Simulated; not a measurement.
# CO on a W(100) slab cut from the Im-3m phase: a line through an energy map, part 2 of 4

Aim: follow the energy of CO on a W(100) slab cut from the Im-3m phase (16 atoms of substrate and one adsorbate in a 2 × 2 cell) along one coordinate, tilt of the C17-O18 axis from the surface normal, with the other held at height of C17 above the plane of W13 = 2.52 Å.

DFT PBE, scalar-relativistic, plane waves, PAW.

### 4 The run at (15°, 2.52 Å)

The COD cell was measured well above room temperature, so it is larger than a cold one.

Contents of input.yaml:

```yaml
crystal:
  lattice:
    - [6.3673983408, 0.0, 0.0]
    - [0.0, 6.3673983408, 0.0]
    - [0.0, 0.0, 22.6425775155]
  atoms:
    - { symbol: W, position: [0.25, 0.25, 0.1766583331] }
    - { symbol: W, position: [0.25, 0.75, 0.1766583331] }
    - { symbol: W, position: [0.75, 0.25, 0.1766583331] }
    - { symbol: W, position: [0.75, 0.75, 0.1766583331] }
    - { symbol: W, position: [0.0, 0.0, 0.2469617067] }
    - { symbol: W, position: [0.0, 0.5, 0.2469617067] }
    - { symbol: W, position: [0.5, 0.0, 0.2469617067] }
    - { symbol: W, position: [0.5, 0.5, 0.2469617067] }
    - { symbol: W, position: [0.25, 0.25, 0.3202031065] }
    - { symbol: W, position: [0.25, 0.75, 0.3202031065] }
    - { symbol: W, position: [0.75, 0.25, 0.3202031065] }
    - { symbol: W, position: [0.75, 0.75, 0.3202031065] }
    - { symbol: W, position: [0.0, 0.0, 0.3816958343] }
    - { symbol: W, position: [0.0, 0.5, 0.3816958343] }
    - { symbol: W, position: [0.5, 0.0, 0.3816958343] }
    - { symbol: W, position: [0.5, 0.5, 0.3816958343] }
    - { symbol: C, position: [0.0, 0.0, 0.4929905841] }
    - { symbol: O, position: [0.033340891, 0.033340891, 0.5424758496] }
basis:
  ecutwfc: 420
kpoints:
  mp_grid: { grid: [4, 4, 1] }
hamiltonian:
  xc: pbe
  pseudopotentials: { kind: paw, paw: { folder: soft_1 } }
scf:
  occupations: { method: gaussian, width: 0.1 }
output:
  forces: true
  eigenvalues: true
  write_density: true
  write_potential: true
  elf: true
  volumetric_format: npy
efield:
  axis: 3
  dipole_correction: true
  ramp_width: 0.04
```

Started as:

```
$ dft run input.yaml --threads 8 --pin off --max-ram 22528MiB --backend cpu --events-out ev --progress --plain --runs-dir out
```

The log of the run:

```text
Warning: RAYON_NUM_THREADS=8 ignored (pool sized by the plan → 8); use --threads N
Engine: dft, aarch64-unknown-linux-gnu
Pseudopotentials: kind: paw
Pseudopotential: W, paw, valence charge 14, recommended cutoff 420 eV (normal), <dir>
Pseudopotential: C, paw, valence charge 4, recommended cutoff 420 eV (normal), <dir>
Pseudopotential: O, paw, valence charge 6, recommended cutoff 420 eV (normal), <dir>
Functional definition: PBE
  parameter kappa = 0.804
  parameter beta = 0.06672455060314922
  exchange = pbe_x(kappa = kappa, mu = beta*pi^2/3)
  correlation = pbe_c(beta = beta)
Crystal: 18 atoms, lattice volume = 918.015 Å³
Basis set: ecut = 420 eV, 17927 PW (Γ), exchange–correlation on 90×90×320 points (8 copies of the dense FFT grid, shifted against one another)
Bands: 141, of which v1, the nominal top of the filled ones, is band 117 counted from 1 (116 counted from 0)
Symmetry: 2 space group operations
Space group: Cm (ITA 8), of the structure as read, at distance tolerance 9.7e-5 Å
k-points: 7 of 16 (time reversal used)
Non-local potential: W, projectors of the file, l = 0: 3, l = 1: 2, l = 2: 2, l = 3: 1
Non-local potential: C, projectors of the file, l = 0: 2, l = 1: 2, l = 2: 1
Non-local potential: O, projectors of the file, l = 0: 2, l = 1: 2, l = 2: 1
PAW form: soft (Blöchl's): semilocal exchange-correlation on the pseudo side does not see the compensation charge
PAW one-centre angular grid: W, 590 points (default); XC on 64 Gauss nodes
PAW one-centre angular grid: C, 110 points (default); XC on 64 Gauss nodes
PAW one-centre angular grid: O, 110 points (default); XC on 64 Gauss nodes
Initial density: superposition of atomic densities (neutral atoms: chi_scale 0, normalization atom)
Initial wavefunctions: pseudopotential atomic-orbital guess
Functional: x = pbe(κ = 0.804, μ = 0.2195149727645171), c = pbe(β = 0.06672455060314922)
SCF iter   1: F=—  HF=-166985.373171 eV  |F-HF|=—  |Δ(HF+E_count)|=         —  Δρ=4.78e-2  dr2=1.19e2  ethr=3.10e-3  p=0.000 e·Å  D=2.00e-7 V/Å  ΔV_dip=-0.00 eV  dr2_dipole=5.35e0  V_vac-E_F(+/−)=6.81/6.81 eV  ⟨swp⟩=8.0  Hψ=4760  notcnv=0
efield: sawtooth ramp at fractional position 0.8396 (placed from the atoms, in the widest stretch of the axis that holds none; the zero of the levels goes with the place), width 0.0400; the density the first Hamiltonian is built on has a dipole p = 0.000 e·Å; the dipole correction subtracts the counter field D = 2.00e-7 V/Å, which shifts the + side's vacuum level by -0.00 eV against the − side's; the planar-averaged density in the ramp window peaks in size at 3.3e-7 e/Å³
preconditioner: auto → LDOS  [metal: Δε(μ)=0.052 eV  Ē_g=5.076 eV  σ=0.100 eV  W_gap=0.29  n_scr=146 (ndim 8)  ℏωp=12.5 eV  f_vac=0.583  D(μ)=16.81/eV (n_scr^D=92)  β→1.0]
SCF iter   2: F=—  HF=-166979.430282 eV  |F-HF|=—  |Δ(HF+E_count)|=    5.94e0  Δρ=4.24e-2  dr2=1.04e2  ethr=3.10e-3  p=-0.018 e·Å  D=-3.60e-3 V/Å  ΔV_dip=0.08 eV  dr2_dipole=5.79e-3  V_vac-E_F(+/−)=2.88/2.80 eV  ⟨swp⟩=4.9  Hψ=2489  notcnv=0  defer=107
SCF iter   3: F=—  HF=-166971.572887 eV  |F-HF|=—  |Δ(HF+E_count)|=    7.86e0  Δρ=7.80e-3  dr2=4.65e0  ethr=3.10e-3  p=-0.013 e·Å  D=-2.50e-3 V/Å  ΔV_dip=0.06 eV  dr2_dipole=3.08e-3  V_vac-E_F(+/−)=4.86/4.81 eV  ⟨swp⟩=4.0  Hψ=2195  notcnv=0  defer=91
SCF iter   4: F=—  HF=-166971.205217 eV  |F-HF|=—  |Δ(HF+E_count)|=   3.68e-1  Δρ=2.56e-3  dr2=1.71e-1  ethr=1.99e-3  p=-0.032 e·Å  D=-6.36e-3 V/Å  ΔV_dip=0.14 eV  dr2_dipole=4.97e-5  V_vac-E_F(+/−)=4.47/4.32 eV  ⟨swp⟩=2.6  Hψ=1196  notcnv=0  defer=98
SCF iter   5: F=—  HF=-166971.187398 eV  |F-HF|=—  |Δ(HF+E_count)|=   1.78e-2  Δρ=9.89e-4  dr2=2.46e-2  ethr=7.30e-5  p=-0.026 e·Å  D=-5.06e-3 V/Å  ΔV_dip=0.11 eV  dr2_dipole=1.82e-3  V_vac-E_F(+/−)=4.27/4.16 eV  ⟨swp⟩=3.0  Hψ=1698  notcnv=0  defer=98
SCF iter   6: F=—  HF=-166971.188737 eV  |F-HF|=—  |Δ(HF+E_count)|=   1.34e-3  Δρ=3.57e-4  dr2=6.31e-3  ethr=1.05e-5  p=-0.028 e·Å  D=-5.53e-3 V/Å  ΔV_dip=0.13 eV  dr2_dipole=9.06e-4  V_vac-E_F(+/−)=4.28/4.16 eV  ⟨swp⟩=2.0  Hψ=1262  notcnv=0  defer=98
SCF iter   7: F=—  HF=-166971.188810 eV  |F-HF|=—  |Δ(HF+E_count)|=   7.25e-5  Δρ=1.17e-4  dr2=4.09e-4  ethr=2.70e-6  p=-0.031 e·Å  D=-6.10e-3 V/Å  ΔV_dip=0.14 eV  dr2_dipole=2.79e-5  V_vac-E_F(+/−)=4.29/4.15 eV  ⟨swp⟩=2.0  Hψ=1184  notcnv=0  defer=98
SCF iter   8: F=—  HF=-166971.188845 eV  |F-HF|=—  |Δ(HF+E_count)|=   3.50e-5  Δρ=3.61e-5  dr2=3.44e-5  ethr=1.75e-7  p=-0.031 e·Å  D=-6.16e-3 V/Å  ΔV_dip=0.14 eV  dr2_dipole=1.66e-7  V_vac-E_F(+/−)=4.29/4.15 eV  ⟨swp⟩=2.7  Hψ=1487  notcnv=0  defer=98
SCF iter   9: F=—  HF=-166971.188582 eV  |F-HF|=—  |Δ(HF+E_count)|=   2.62e-4  Δρ=1.66e-5  dr2=8.46e-6  ethr=1.47e-8  p=-0.031 e·Å  D=-6.19e-3 V/Å  ΔV_dip=0.14 eV  dr2_dipole=5.86e-7  V_vac-E_F(+/−)=4.29/4.15 eV  ⟨swp⟩=2.3  Hψ=1478  notcnv=0  defer=98
SCF iter  10: F=—  HF=-166971.188584 eV  |F-HF|=—  |Δ(HF+E_count)|=   1.67e-6  Δρ=6.45e-6  dr2=9.54e-7  ethr=3.62e-9  p=-0.031 e·Å  D=-6.19e-3 V/Å  ΔV_dip=0.14 eV  dr2_dipole=2.93e-9  V_vac-E_F(+/−)=4.29/4.15 eV  ⟨swp⟩=2.0  Hψ=1242  notcnv=0  defer=98
SCF iter  11: F=—  HF=-166971.188584 eV  |F-HF|=—  |Δ(HF+E_count)|=   1.86e-7  Δρ=2.58e-6  dr2=1.44e-7  ethr=4.08e-10  p=-0.031 e·Å  D=-6.19e-3 V/Å  ΔV_dip=0.14 eV  dr2_dipole=5.20e-9  V_vac-E_F(+/−)=4.29/4.15 eV  ⟨swp⟩=2.0  Hψ=1256  notcnv=0  defer=98
SCF iter  12: F=-166971.188584 eV  HF=-166971.188584 eV  |F-HF|=1.17e-8  |Δ(HF+E_count)|=   1.27e-7  Δρ=1.11e-6  dr2=3.11e-8  ethr=4.27e-11  p=-0.031 e·Å  D=-6.19e-3 V/Å  ΔV_dip=0.14 eV  dr2_dipole=2.78e-10  V_vac-E_F(+/−)=4.29/4.15 eV  ⟨swp⟩=24.6  Hψ=9019  notcnv=0
SCF 1 converged in 12 iterations: F = -166971.188584 eV  dr2 = 3.11e-8
WARN: The output density's exchange-correlation potential varies sharply where the density is thin. Do not read a vacuum level from v_tot or v_xc, or from such a field of the output density. On a cell that repeats whose density bears no net charge and no dipole along the vacuum's axis use v_es (v_loc + v_h of the components); under efield.dipole_correction with no amplitude use v_es + v_field, which holds any external_charges[].barrier, or the levels of the report's work_function block, which leave it out; under a non-zero efield.amplitude the vacuum is tilted and has no level; on a cell that repeats and bears such a dipole with no correction it is tilted too, and efield.dipole_correction with no amplitude gives each side of its ramp a level where efield: is served; in a cell that repeats whose density bears a net charge (total_charge, or a fill off its count) it is curved and has none; of a slab under crystal.periodic whose density bears no net charge use v_es, which has a level on each side, short of where the two are joined; of another it falls or rises all the way out and has none; of a slab beside external_charges read slab_vacuum_level instead, which it has where they leave it neutral. The grid or the basis barely resolves most such structure, and the values can differ between equally converged runs; as a rule a tighter scf.convergence.dr2_threshold does not remove it. Where the density itself ripples (under the LDA too) a higher basis.ecutwfc lessens it. The files hold the spikes' plane waves up to the density's cutoff. Files: v_tot_of_output_density and the like, and their columns of v_z.tsv (output.write_potential); v_xc_of_output_density and the like, and their columns of v_comp_z.tsv (output.write_potential_components). Measured: with its Gaussian average of σ = 0.25 Å subtracted twice, the exchange-correlation potential is over 0.1 eV at 139 of the grid points where the equally averaged density (valence and model cores) is under 1e-3 e/Å³, and 0.179 eV at the most among them, at an averaged density of 7.9e-4 e/Å³. The input density's (outcome.potential() and, of a run that writes arrays, v_tot and v_xc) is over 0.1 eV, so measured, at 124 points of its own thin density, 0.179 eV at the most. See output.write_potential in the manual, Limitations
SCF converged after 12 iterations
Free energy (F): -166971.188584 eV
Harris-Foulkes:  -166971.188584 eV  (|F-HF|=1.17e-8)
Internal energy: -166971.052912 eV  (E = F + TS)
E sigma→0 (E₀):  -166971.120748 eV
Entropy (-TS):   -0.135672 eV (-7.537 meV/atom)
Fermi energy:    3.400124 eV
Dipole field:    D = -0.006201 V/Å  (p = -0.031457 e·Å, saw-weighted, corrected)
Work function:   Φ+ = 4.2903 eV   Φ− = 4.1499 eV
Levels:          The Fermi level and band energies are counted from a zero that moves with the ramp; work functions are not
--- Per-component energies (eV) ---
  E_band       = -5557.095740
  E_kinetic    = 6952.882057
  E_local      = -232065.591567  (includes V_loc(G=0)·N_el)
  E_nonlocal   = -318.582878
  E_hartree    = 113164.650178
  E_xc         = -4367.687835
  E_vxc        = -3804.944307  (∫ρ·V_xc dr)
  E_paw        = -137506.143863  (= ΣΔE_a)
  E_vpaw       = -2647.953778  (= ΣTr[D̂ρ^β])
  E_aug_tail   = 0.003184  (compensation charges beyond the density's cutoff)
  E_efield     = 0.000098  (sawtooth field / dipole correction)
  E_vefield    = -2.229718  (∫n·V_field dr)
  E_ewald      = 87169.417715
  E_smearing   = -0.135672  (= −TS)
  E_closure    = 0.000000  (closes the sum)
  Σ components = -166971.188584   (vs F -166971.188584, Δ=0.00e0)
--- Forces (eV/Å), atoms counted from 1 ---
  atom   1  W      0.00176607     0.00176607     2.03801852
  atom   2  W      0.00775836    -0.00365671     2.03590012
  atom   3  W     -0.00365671     0.00775836     2.03590012
  atom   4  W     -0.00804000    -0.00804000     2.03433780
  atom   5  W      0.00688621     0.00688621    -2.15036861
  atom   6  W      0.00084517    -0.00201559    -2.06769096
  atom   7  W     -0.00201559     0.00084517    -2.06769096
  atom   8  W     -0.00087096    -0.00087096    -2.03820776
  atom   9  W      0.10143978     0.10143978    -0.09127872
  atom  10  W      0.11556404    -0.11074527    -0.08047042
  atom  11  W     -0.11074527     0.11556404    -0.08047042
  atom  12  W     -0.11952109    -0.11952109    -0.06124415
  atom  13  W     -0.13330114    -0.13330114     2.55595073
  atom  14  W     -0.01018078     0.01519527     0.07178645
  atom  15  W      0.01519527    -0.01018078     0.07178645
  atom  16  W      0.02549506     0.02549506    -0.30072578
  atom  17  C      0.49261807     0.49261807    -0.89861677
  atom  18  O     -0.37923818    -0.37923818    -1.00687583
  max |Σ_I F_I| component: 3.98e-5 eV/Å
--- Band table (eV; the first three rows and the last of 7) ---
  k-point 0: bands = ["-70.4227", "-70.3633", "-70.3611", "-70.3449", "-70.3447", "-70.3375", "-70.3370", "-70.3244", "-70.2766", "-70.2334", "-70.2332", "-70.2240", "-70.1899", "-70.1671", "-70.1549", "-70.1103", "-35.1525", "-35.1428", "-35.1426", "-35.1300", "-35.1093", "-35.1091", "-34.8665", "-34.8234", "-34.8232", "-34.7984", "-34.7984", "-34.7903", "-34.7902", "-34.7743", "-34.7644", "-34.7574", "-34.6536", "-34.6091", "-34.5653", "-34.5652", "-34.5196", "-34.4739", "-34.4738", "-34.4428", "-34.4379", "-34.3974", "-34.3971", "-34.3967", "-34.3966", "-34.3634", "-34.3625", "-34.3306", "-34.3305", "-34.2987", "-34.2681", "-34.2487", "-34.2484", "-34.2204", "-34.2203", "-34.1342", "-34.0902", "-34.0651", "-33.9885", "-33.9884", "-33.9814", "-33.9812", "-33.9550", "-33.9547", "-21.0546", "-6.4165", "-4.8477", "-3.8016", "-3.7862", "-2.9385", "-2.2764", "-2.0173", "-2.0171", "-1.8921", "-1.8896", "-1.5502", "-1.4313", "-1.3909", "-1.0867", "-0.6316", "-0.5365", "-0.4670", "-0.4670", "-0.3332", "0.0666", "0.3551", "0.3551", "0.7541", "0.7754", "0.7850", "0.7854", "0.9519", "0.9570", "1.0838", "1.0840", "1.1624", "1.1747", "1.1756", "1.2411", "2.1434", "2.1442", "2.6603", "2.6603", "2.7020", "2.7088", "2.8168", "2.8179", "2.8700", "2.8705", "2.9218", "2.9276", "3.1006", "3.1264", "3.1803", "3.2674", "3.2675", "3.6303", "3.7335", "4.0144", "4.2659", "4.3822", "4.3834", "4.5281", "4.5338", "4.6857", "4.6944", "4.9616", "4.9622", "5.1113", "5.3148", "5.3340", "5.4037", "5.5004", "5.6065", "5.7773", "5.9921", "5.9921", "6.1298", "6.1597", "6.1650", "6.1861"]
  k-point 1: bands = ["-70.4166", "-70.3766", "-70.3620", "-70.3437", "-70.3433", "-70.3381", "-70.3304", "-70.3212", "-70.2751", "-70.2475", "-70.2321", "-70.2254", "-70.1814", "-70.1686", "-70.1474", "-70.1155", "-35.1282", "-35.1151", "-35.1061", "-35.0991", "-35.0802", "-35.0650", "-34.9281", "-34.8660", "-34.8521", "-34.8397", "-34.8292", "-34.8003", "-34.7735", "-34.7662", "-34.7458", "-34.7298", "-34.6777", "-34.6296", "-34.5658", "-34.5622", "-34.5484", "-34.5259", "-34.4920", "-34.4781", "-34.4609", "-34.4380", "-34.4016", "-34.3934", "-34.3874", "-34.3337", "-34.3193", "-34.2996", "-34.2977", "-34.2821", "-34.2576", "-34.2558", "-34.2504", "-34.2312", "-34.1720", "-34.0977", "-34.0965", "-34.0417", "-34.0033", "-33.9972", "-33.9914", "-33.9812", "-33.9767", "-33.9684", "-21.0546", "-6.4152", "-4.5180", "-3.8021", "-3.7874", "-2.9034", "-2.5095", "-2.1253", "-1.7590", "-1.6805", "-1.5720", "-1.3347", "-1.2979", "-1.2337", "-0.9088", "-0.8609", "-0.4582", "-0.4312", "-0.3405", "-0.3179", "0.1601", "0.2673", "0.3306", "0.5522", "0.6527", "0.7371", "0.8343", "0.8404", "0.8630", "0.9418", "1.0391", "1.1577", "1.1656", "1.3233", "1.8960", "1.9285", "1.9328", "2.1175", "2.1675", "2.4674", "2.5220", "2.7525", "2.8163", "2.8370", "2.8883", "2.9651", "3.0713", "3.1401", "3.1918", "3.2686", "3.3505", "3.4409", "3.4999", "3.5885", "3.7335", "3.7729", "3.9518", "4.0176", "4.1871", "4.4247", "4.5441", "4.6334", "4.9073", "5.0182", "5.0690", "5.1384", "5.1728", "5.2537", "5.2919", "5.4087", "5.4601", "5.5357", "5.5706", "5.6612", "5.8139", "5.9176", "5.9463"]
  k-point 2: bands = ["-70.4039", "-70.3943", "-70.3616", "-70.3434", "-70.3409", "-70.3409", "-70.3253", "-70.3175", "-70.2679", "-70.2653", "-70.2302", "-70.2274", "-70.1736", "-70.1726", "-70.1316", "-70.1285", "-35.0903", "-35.0883", "-35.0366", "-35.0333", "-35.0313", "-35.0263", "-34.9507", "-34.9479", "-34.9186", "-34.9100", "-34.8633", "-34.8625", "-34.7674", "-34.7625", "-34.6899", "-34.6889", "-34.6847", "-34.6773", "-34.5866", "-34.5858", "-34.5058", "-34.5002", "-34.4968", "-34.4930", "-34.4691", "-34.4657", "-34.4572", "-34.4562", "-34.3742", "-34.3733", "-34.2962", "-34.2899", "-34.2678", "-34.2625", "-34.2589", "-34.2521", "-34.1948", "-34.1915", "-34.1104", "-34.1067", "-34.0648", "-34.0605", "-34.0244", "-34.0142", "-34.0063", "-34.0055", "-33.9748", "-33.9707", "-21.0546", "-6.4140", "-3.8193", "-3.7894", "-3.6502", "-3.6036", "-2.7740", "-1.8827", "-1.7711", "-1.1162", "-1.0699", "-1.0389", "-1.0349", "-0.9994", "-0.8900", "-0.6565", "-0.6405", "-0.3224", "-0.3173", "-0.2620", "-0.2155", "-0.1962", "-0.1607", "0.5607", "0.5770", "0.7142", "0.7152", "1.1511", "1.1541", "1.2452", "1.2463", "1.3747", "1.3966", "1.4127", "1.4164", "1.7320", "1.7365", "1.9442", "2.0733", "2.1435", "2.2115", "2.4300", "2.4322", "2.5791", "2.6678", "2.8558", "2.9978", "3.1635", "3.2252", "3.2444", "3.2486", "3.2841", "3.2856", "3.3906", "3.4012", "3.7755", "4.1246", "4.1921", "4.2091", "4.2517", "4.2611", "4.4149", "4.5817", "4.6894", "4.8684", "4.9028", "5.0810", "5.1087", "5.2201", "5.2263", "5.4615", "5.6104", "5.7011", "5.7735", "5.7759", "5.7876", "5.8389"]
  k-point 6: bands = ["-70.3902", "-70.3836", "-70.3836", "-70.3679", "-70.3296", "-70.3272", "-70.3271", "-70.3155", "-70.2566", "-70.2566", "-70.2485", "-70.2470", "-70.1615", "-70.1613", "-70.1363", "-70.1326", "-34.9832", "-34.9832", "-34.9750", "-34.9741", "-34.9736", "-34.9695", "-34.9690", "-34.9593", "-34.9029", "-34.9029", "-34.9007", "-34.8957", "-34.7790", "-34.7788", "-34.7762", "-34.7647", "-34.6990", "-34.6982", "-34.6924", "-34.6921", "-34.5616", "-34.5615", "-34.5589", "-34.5545", "-34.4279", "-34.4266", "-34.4265", "-34.4230", "-34.2924", "-34.2923", "-34.2783", "-34.2779", "-34.2778", "-34.2721", "-34.2718", "-34.2673", "-34.1804", "-34.1804", "-34.1749", "-34.1605", "-34.0383", "-34.0334", "-34.0332", "-34.0312", "-33.9774", "-33.9763", "-33.9663", "-33.9659", "-21.0545", "-6.4126", "-3.8091", "-3.7916", "-3.0108", "-2.5490", "-2.5462", "-2.5460", "-2.2683", "-0.7373", "-0.7287", "-0.7287", "-0.6421", "-0.0604", "-0.0597", "-0.0593", "-0.0422", "-0.0005", "0.0044", "0.0049", "0.1848", "0.1875", "0.1952", "0.1957", "0.2036", "0.7406", "0.7468", "0.7469", "0.7529", "0.7832", "0.7840", "0.7912", "0.8744", "1.0462", "1.0543", "1.0545", "1.0550", "1.5816", "1.5820", "1.5820", "1.5917", "1.9669", "1.9670", "1.9731", "1.9835", "2.6801", "2.6809", "2.6982", "2.7067", "3.2137", "3.2177", "3.2884", "3.3169", "3.3825", "3.3829", "3.3978", "3.4126", "3.7484", "3.7495", "3.8547", "4.1002", "4.4557", "4.4592", "4.5575", "4.8580", "4.9608", "4.9608", "4.9631", "5.4074", "5.6057", "5.7260", "5.9052", "5.9100", "5.9102", "5.9144", "5.9304", "5.9903"]
```

Wall time 37 s (8 threads of Arm Neoverse N1, shared host); peak memory 3.4 GiB.

From the log: work function 4.29 eV (top face), 4.15 eV (bottom face); dipole along +c -0.031 e·Å per cell.

The maps below are laid out on this run's own conventional cell (a, b, c = 9.005, 9.005, 22.643 Å).

Density in a lattice plane of the grid's cell (edges 9.00 and 22.64 Å, at 0.000 of the third edge), which holds W and C and O.

Values in e/Å³, 12 rows by 6 columns:
```
0.00 0.00 0.00 0.00 0.00 0.00
0.00 0.00 0.00 0.00 0.00 0.00
0.00 0.00 0.00 0.00 0.00 0.00
0.00 0.00 0.00 0.00 0.00 0.00
0.29 0.02 0.00 0.00 0.00 0.00
1.70 0.04 0.00 0.00 0.00 0.03
1.75 0.11 0.10 1.81 0.10 0.10
0.45 1.79 1.79 0.49 1.79 1.79
5.23 0.29 0.29 5.22 0.29 0.29
0.13 1.95 1.95 0.13 1.95 1.95
0.01 0.01 0.01 0.01 0.01 0.01
0.00 0.00 0.00 0.00 0.00 0.00
```
Columns run along the first of these edges and rows up along the second, over one cell in 6 and 12 even steps from the bottom left corner. Atoms in the plane (fractional): W at (0.25, 0.18), W at (0.75, 0.18), W at (0.00, 0.25), W at (0.50, 0.25), W at (0.25, 0.32), W at (0.75, 0.32), W at (0.00, 0.38), W at (0.50, 0.38), C at (0.00, 0.49), O at (0.03, 0.54).

ELF in the same plane.

Ten even steps from '0' (0.00) to '9' (0.86):
```
0000000000
0000000000
0000000000
0000000000
0000000000
0000000000
0000000000
5400000001
8920000004
1600000008
8412101214
6455464554
6455464554
2488424884
0444404444
1477414774
4277242772
2211222112
0000000000
0000000000
```
Columns run along the first of these edges and rows up along the second, over one cell in 10 and 20 even steps from the bottom left corner. Atoms in the plane (fractional): W at (0.25, 0.18), W at (0.75, 0.18), W at (0.00, 0.25), W at (0.50, 0.25), W at (0.25, 0.32), W at (0.75, 0.32), W at (0.00, 0.38), W at (0.50, 0.38), C at (0.00, 0.49), O at (0.03, 0.54).

Both are smooth fields of the valence electrons: close to the nuclei they are not physical.

Outside the cores ELF peaks at 0.96 on the C–W line, 0.8 Å from C; 0.96 beside C, off the lines to its neighbours, 0.7 Å from C; 0.90 beside O, off the lines to its neighbours, 0.6 Å from O.

[end of part 2 of 4]
